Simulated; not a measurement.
# HfBe5 (P6/mmm): test of the smearing width in Python

How much does the smearing width move the energy of HfBe5 (P6/mmm)? Aim: a test of the smearing width, for HfBe5 (P6/mmm), run from a script.

Program: an electronic-structure code, driven from Python. Level of theory: DFT PBE, plane waves, PAW. These are calculated values, not measurements.

### 1 Starting point

Symmetry: P6/mmm, No. 191, hexagonal system. The conventional cell has a = 4.519 Å, b = 4.519 Å, c = 3.440 Å, α = 90.00°, β = 90.00°, γ = 120.00°. Hf (site symmetry 6/mmm) has 18 Be at 2.61 to 2.84 Å as nearest neighbours. Be (site symmetry -6m2) is surrounded by 6 Be at 2.16 Å. Be (site symmetry mmm) has 8 Be at 2.16 to 2.26 Å as nearest neighbours.

The script holds or builds the structure itself.

### 2 The script

Input file hfbe5.py:

```python
"""How the energy of HfBe5 depends on the smearing."""

import dft as az
import pandas as pd

structure = (
    az.Lattice.of((4.519402, 0.0, 0.0), (-2.259701, 3.913917, 0.0), (0.0, 0.0, 3.43969))
    .atom("Hf", (0.0, 0.0, 0.0))
    .atom("Be", (1 / 3, 2 / 3, 0.0))
    .atom("Be", (2 / 3, 1 / 3, 0.0))
    .atom("Be", (0.5, 0.0, 0.5))
    .atom("Be", (0.5, 0.5, 0.5))
    .atom("Be", (0.0, 0.5, 0.5))
)

calc = (
    structure.calculation()
    .functional("pbe")
    .basis(510)
    .pseudopotentials("paw")
    .kpoints(6, 6, 7, center="gamma")
)

rows = []
for value in [0.25, 0.15, 0.1, 0.05, 0.025]:
    data = calc.occupations("gaussian", width=value).run(threads=1, backend="cpu").report
    rows.append((value, data["free_energy_ev"] / len(data["lattice"]["sites"]), data["n_iterations"], data["n_kpoints"]))

table = pd.DataFrame(rows, columns=["width (eV)", "F/atom (eV)", "iterations", "k-points"])
print(table.round(5).to_string(index=False))

# differences from the last row
for row in rows[:-1]:
    shift = 1000 * (row[1] - rows[-1][1])
    print(f"{row[0]}: {shift:+.2f} meV/atom" + ("  (within 1 meV)" if abs(shift) < 1 else ""))
```

### 3 The run

Command:

```bash
$ python hfbe5.py
```

The log of the run:

```text
 width (eV)  F/atom (eV)  iterations  k-points
      0.250  -2697.76365           7        28
      0.150  -2697.76220           7        28
      0.100  -2697.76175           7        28
      0.050  -2697.76142           7        28
      0.025  -2697.76131           7        28
0.25: -2.34 meV/atom
0.15: -0.90 meV/atom  (within 1 meV)
0.1: -0.45 meV/atom  (within 1 meV)
0.05: -0.11 meV/atom  (within 1 meV)
```

Run time: 25 s. Hardware: 1 thread of Arm Neoverse N1, shared host; peak memory 0.45 GiB.

Lines on the test bed's own set-up are left out of the output.

### 4 The engine's runs

The 5 runs, in the order started:

```
run  width (eV)  energy from run 5 (meV/atom)  the same at zero width (meV/atom)  SCF cycles  CPU time (s)
  1        0.25                         -2.34                               0.05           7           4.9
  2        0.15                         -0.90                              -0.17           7           4.8
  3         0.1                         -0.45                              -0.09           7           4.7
  4        0.05                         -0.11                              -0.02           7           4.7
  5       0.025                          0.00                               0.00           7           4.6
```

Energies are free energies F = E - TS of the smeared occupations. 

### 5 Summary of results

| quantity | value |
| --- | --- |
| runs compared | 5 |
| last run but one, from the last | -0.11 meV/atom |
| within 5 meV/atom of the last run from | 0.25 |

In words: Going from 0.025 to 0.25 eV changes F by -2.3 meV an atom. With this scheme F falls roughly as the square of the width; the report's estimate for zero width (energy_sigma0_ev) moves by only +0.1 meV. Notes:
- The mesh is modest for a metal, so energies can be off by several to tens of meV an atom and pressures by half a GPa or more; differences at equal mesh fare better.
- The narrowest width needs the finest mesh, so the last row is no converged reference.
- Spin-orbit coupling, which matters for elements this heavy, is left out.
- The structure comes from a database of computed cells and needn't be a stable or known phase.
